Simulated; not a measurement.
# C2H9BO: one molecule under many settings, part 2 of 2

Gaussian basis; the settings change from run to run. Earlier steps stand in the parts before.

### 9 CAM-B3LYP/def2-mTZVPP

This run has coordinates scaled by 0.96, high accuracy.

Contents of in.yaml:

```yaml
crystal:
  periodic: [false, false, false]
  atoms:
    - {symbol: B, position_ang: [-0.534844, 1.063712, -0.837292]}
    - {symbol: O, position_ang: [-0.354065, -0.074551, 0.221972]}
    - {symbol: C, position_ang: [0.548933, 0.247030, 1.200016]}
    - {symbol: C, position_ang: [-0.099225, -1.294456, -0.345722]}
    - {symbol: H, position_ang: [-1.377247, 0.662252, -1.524164]}
    - {symbol: H, position_ang: [-0.821792, 1.985689, -0.196798]}
    - {symbol: H, position_ang: [0.509598, 1.140843, -1.351266]}
    - {symbol: H, position_ang: [0.239809, 1.157098, 1.604777]}
    - {symbol: H, position_ang: [1.505845, 0.348797, 0.780622]}
    - {symbol: H, position_ang: [0.540223, -0.505911, 1.928250]}
    - {symbol: H, position_ang: [-0.865730, -1.471603, -1.030338]}
    - {symbol: H, position_ang: [-0.097090, -2.023136, 0.406835]}
    - {symbol: H, position_ang: [0.825169, -1.269074, -0.842492]}
basis:
  gaussian: {orbitals: def2-mTZVPP}
hamiltonian: {xc: {name: CAM-B3LYP}}
accuracy: high
output: {forces: true}
```

The run is started by

```console
$ dft run in.yaml --threads 4 --pin off --events-out ev --progress --plain --max-ram 10444MiB
```

The log of the run, shortened:

```text
Functional definition: CAM-B3LYP
  name "CAM-B3LYP"
  cite "Yanai, Tew & Handy, Chem. Phys. Lett. 393, 51 (2004) doi:10.1016/j.cplett.2004.06.011"
  cite "Iikura, Tsuneda, Yanai & Hirao, J. Chem. Phys. 115, 3540 (2001) doi:10.1063/1.1383587"
  cite "Becke, Phys. Rev. A 38, 3098 (1988) doi:10.1103/PhysRevA.38.3098"
  cite "Lee, Yang & Parr, Phys. Rev. B 37, 785 (1988) doi:10.1103/PhysRevB.37.785"
  cite "Vosko, Wilk & Nusair, Can. J. Phys. 58, 1200 (1980) doi:10.1139/p80-159"
[...]
  # Exact exchange under (alpha + beta erf(omega r))/r, Becke's under what is left of 1/r.
[...]
2942 factors; integrals over basis functions are off by at most 3.6e-9 eV
475 factors; integrals over basis functions are off by at most 2.0e-9 eV
[...]
mean field -4941.95576980 eV, -181.6135247620 hartree, gradient 2.8e-8 eV, S^2 0.000000; 0 other end points of the search recorded, 0 dependent functions left out
[...]
Atom 3 at    -0.099225    -1.294456    -0.345722 Å, force    -0.027421    -0.753993    -0.285138 eV/Å
Atom 4 at    -1.377247     0.662252    -1.524164 Å, force    -0.811048    -0.273416    -0.733857 eV/Å
Atom 5 at    -0.821792     1.985689    -0.196798 Å, force    -0.291637     0.963831     0.507021 eV/Å
Atom 6 at     0.509598     1.140843    -1.351266 Å, force     0.956877     0.131545    -0.531699 eV/Å
Atom 7 at     0.239809     1.157098     1.604777 Å, force    -0.371884     1.483360     0.785809 eV/Å
Atom 8 at     1.505845     0.348797     0.780622 Å, force     1.579987     0.187872    -0.589036 eV/Å
Atom 9 at     0.540223    -0.505911     1.928250 Å, force     0.063515    -1.141124     1.240101 eV/Å
Atom 10 at    -0.865730    -1.471603    -1.030338 Å, force    -1.187435    -0.455381    -1.157096 eV/Å
Atom 11 at    -0.097090    -2.023136     0.406835 Å, force     0.014784    -1.259275     1.121566 eV/Å
Atom 12 at     0.825169    -1.269074    -0.842492 Å, force     1.478787    -0.051514    -0.830245 eV/Å
Dipole moment:     0.352027    -0.715691     0.566066 e Å
```

Run time: 5.5 s. Hardware: 4 threads of Arm Neoverse V2, shared host; peak memory 0.63 GiB.

Largest force 1.828 eV/Å, dipole 4.70 D.

### 10 BLYP/def2-mTZVPP

This run has coordinates scaled by 1.05, density fitting with cc-pVTZ-jkfit, relativity set to none.

Contents of in.yaml:

```yaml
crystal:
  periodic: [false, false, false]
  atoms:
    - {symbol: B, position_ang: [-0.584985, 1.163435, -0.915788]}
    - {symbol: O, position_ang: [-0.387259, -0.081540, 0.242781]}
    - {symbol: C, position_ang: [0.600395, 0.270190, 1.312517]}
    - {symbol: C, position_ang: [-0.108527, -1.415812, -0.378134]}
    - {symbol: H, position_ang: [-1.506364, 0.724338, -1.667054]}
    - {symbol: H, position_ang: [-0.898835, 2.171847, -0.215248]}
    - {symbol: H, position_ang: [0.557373, 1.247797, -1.477947]}
    - {symbol: H, position_ang: [0.262291, 1.265576, 1.755224]}
    - {symbol: H, position_ang: [1.647018, 0.381497, 0.853805]}
    - {symbol: H, position_ang: [0.590869, -0.553340, 2.109024]}
    - {symbol: H, position_ang: [-0.946892, -1.609566, -1.126932]}
    - {symbol: H, position_ang: [-0.106192, -2.212805, 0.444976]}
    - {symbol: H, position_ang: [0.902529, -1.388049, -0.921475]}
basis:
  gaussian: {orbitals: def2-mTZVPP, fitting: {mean_field: cc-pVTZ-jkfit}}
hamiltonian: {xc: {name: BLYP}, pseudopotentials: {relativity: none}}
```

Same command.

The log of the run:

```text
Functional definition: BLYP
  name "BLYP"
  cite "Becke, Phys. Rev. A 38, 3098 (1988) doi:10.1103/PhysRevA.38.3098"
  cite "Lee, Yang & Parr, Phys. Rev. B 37, 785 (1988) doi:10.1103/PhysRevB.37.785"
  parameter beta = 0.0042
  parameter a = 0.04918
  parameter b = 0.132
  parameter c = 0.2533
  parameter d = 0.349
  exchange = b88_x(beta = beta)
  correlation = lyp_c(a = a, b = b, c = c, d = d)
586 factors; integrals over basis functions are off by at most 2.2e-1 eV
mean field evaluation 1: about -4934.0407 eV, gradient 5.7e1 eV
mean field evaluation 2: about -4922.3300 eV, gradient 9.0e1 eV
mean field evaluation 4: about -4942.0715 eV, gradient 6.2e0 eV
mean field evaluation 8: about -4942.1378 eV, gradient 1.3e-1 eV
mean field -4942.13780519 eV, -181.6202144395 hartree, gradient 7.3e-5 eV, S^2 0.000000; 0 other end points of the search recorded, 0 dependent functions left out
reference -4942.13818025 eV, -181.6202282225 hartree; 17, 17 occupied and 109, 109 virtual orbitals, 586 factors
Total energy: -4942.13818025 eV, -181.6202282225 hartree
```

Wall time 0.75 s (4 threads of Arm Neoverse V2, shared host).

### 11 All runs side by side

```tsv
level	charge	multiplicity	geometry	functions	energy (eV)	time
wB97X/aug-cc-pVDZ	0	1	relaxed	173	-4942.327	4 s
wB97/cc-pVDZ	0	1	shaken	101	-4939.984	2.4 s
B97/STO-3G	0	1	relaxed	29	-4882.240	1 s
PBE0/def2-mTZVP	0	1	relaxed	108	-4938.790	0.45 s
SPW92/def2-mTZVP	0	1	relaxed	108	-4900.449	1.6 s
r2SCAN0/cc-pVTZ-DK	0	1	shaken	246	-4932.093	22 s
PBEsol/pcseg-2	-1	2	relaxed, point charge	246	-4922.245	1.9 s
CAM-B3LYP/def2-mTZVPP	0	1	scaled	126	-4941.956	5.5 s
BLYP/def2-mTZVPP	0	1	scaled	126	-4942.138	0.75 s
```

### 12 Outcome

This closing draws on all 2 parts.

| quantity | value |
| --- | --- |
| runs | 9 |
| quickest | PBE0/def2-mTZVP, 0.45 s |
| slowest | r2SCAN0/cc-pVTZ-DK, 22 s |
| spread of total energies, same state and geometry | 60.1 eV |
| dipole, same state and geometry | 4.71 to 5.14 D |

**Reading.** r2SCAN0/cc-pVTZ-DK took 48 times as long as PBE0/def2-mTZVP. The jobs differ in tasks and options as well as level. Total energies at one charge and spin differ by 60 eV between levels, so only differences within one level mean anything. At the PBE0-D4/def2-TZVP geometry and in the same state, runs without warnings or point charges leave forces up to 2.97 eV/Å (B97/STO-3G), against 43.1 eV/Å where the atoms were moved. At that geometry and state the dipole changes by 9 % between the lowest and highest value.
